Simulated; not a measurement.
# Ta(110) (Fm-3m bulk, slab 10 Å thick): relaxation and tunnelling images

Computed with an electronic-structure code (DFT PBE, scalar-relativistic, plane waves, PAW, unless a step's input says otherwise).

### 1 The system as given

The structure is orthorhombic, space group Pmmn (No. 59). Conventional cell: a = 2.984 Å, b = 4.220 Å, c = 30.444 Å, α = 90.00°, β = 90.00°, γ = 90.00°. Ta (site symmetry mm2) is surrounded by 7 Ta at 2.98 Å. Ta (site symmetry mm2) has 11 Ta at 2.98 Å as nearest neighbours. Around Ta (site symmetry mm2) lie 12 Ta at 2.98 Å.

Structure file:

```
CELL_PARAMETERS angstrom
2.98399 0.00000 0.00000
0.00000 4.22000 0.00000
0.00000 0.00000 30.44397
ATOMIC_POSITIONS crystal
Ta 0.50000 0.50000 0.32847
Ta 0.00000 0.00000 0.37748
Ta 0.50000 0.50000 0.42649
Ta 0.00000 0.00000 0.47550
Ta 0.50000 0.50000 0.52450
Ta 0.00000 0.00000 0.57351
Ta 0.50000 0.50000 0.62252
Ta 0.00000 0.00000 0.67153
```

Slab cut from the bulk at the bulk's listed lattice constants, lower half held.

### 2 Relaxing the atoms

input.yaml reads:

```yaml
crystal:
  lattice:
    - [2.98399062, 0.0, 0.0]
    - [0.0, 4.22, 0.0]
    - [0.0, 0.0, 30.4439671166]
  atoms:
    - { symbol: Ta, position: [0.5, 0.5, 0.3284723033] }
    - { symbol: Ta, position: [0.0, 0.0, 0.3774802166] }
    - { symbol: Ta, position: [0.5, 0.5, 0.42648813] }
    - { symbol: Ta, position: [0.0, 0.0, 0.4754960433] }
    - { symbol: Ta, position: [0.5, 0.5, 0.5245039567] }
    - { symbol: Ta, position: [0.0, 0.0, 0.57351187] }
    - { symbol: Ta, position: [0.5, 0.5, 0.6225197834] }
    - { symbol: Ta, position: [0.0, 0.0, 0.6715276967] }
basis:
  ecutwfc: 420
  fft_grid_basis: typed
kpoints:
  mp_grid: { grid: [9, 6, 1] }
hamiltonian:
  xc: pbe
scf:
  occupations: { method: gaussian, width: 0.1 }
output:
  forces: true
  eigenvalues: true
efield:
  axis: 3
  dipole_correction: true
  ramp_width: 0.04
relax:
  adjacent_minimum: "off"
  f_tol: 0.04
  max_steps: 40
  constraints: [{ sites: [0, 1, 2, 3] }]
```

Started as:

```sh
dft run input.yaml --threads 1 --pin off --max-ram 2211MiB --backend cpu --events-out ev --progress --plain --runs-dir out
```

Q: Estimate wall time and peak memory on 1 thread of Intel Xeon 6975P-C (Granite Rapids), shared host.

About 1.7 min, with a peak of 0.75 GiB.
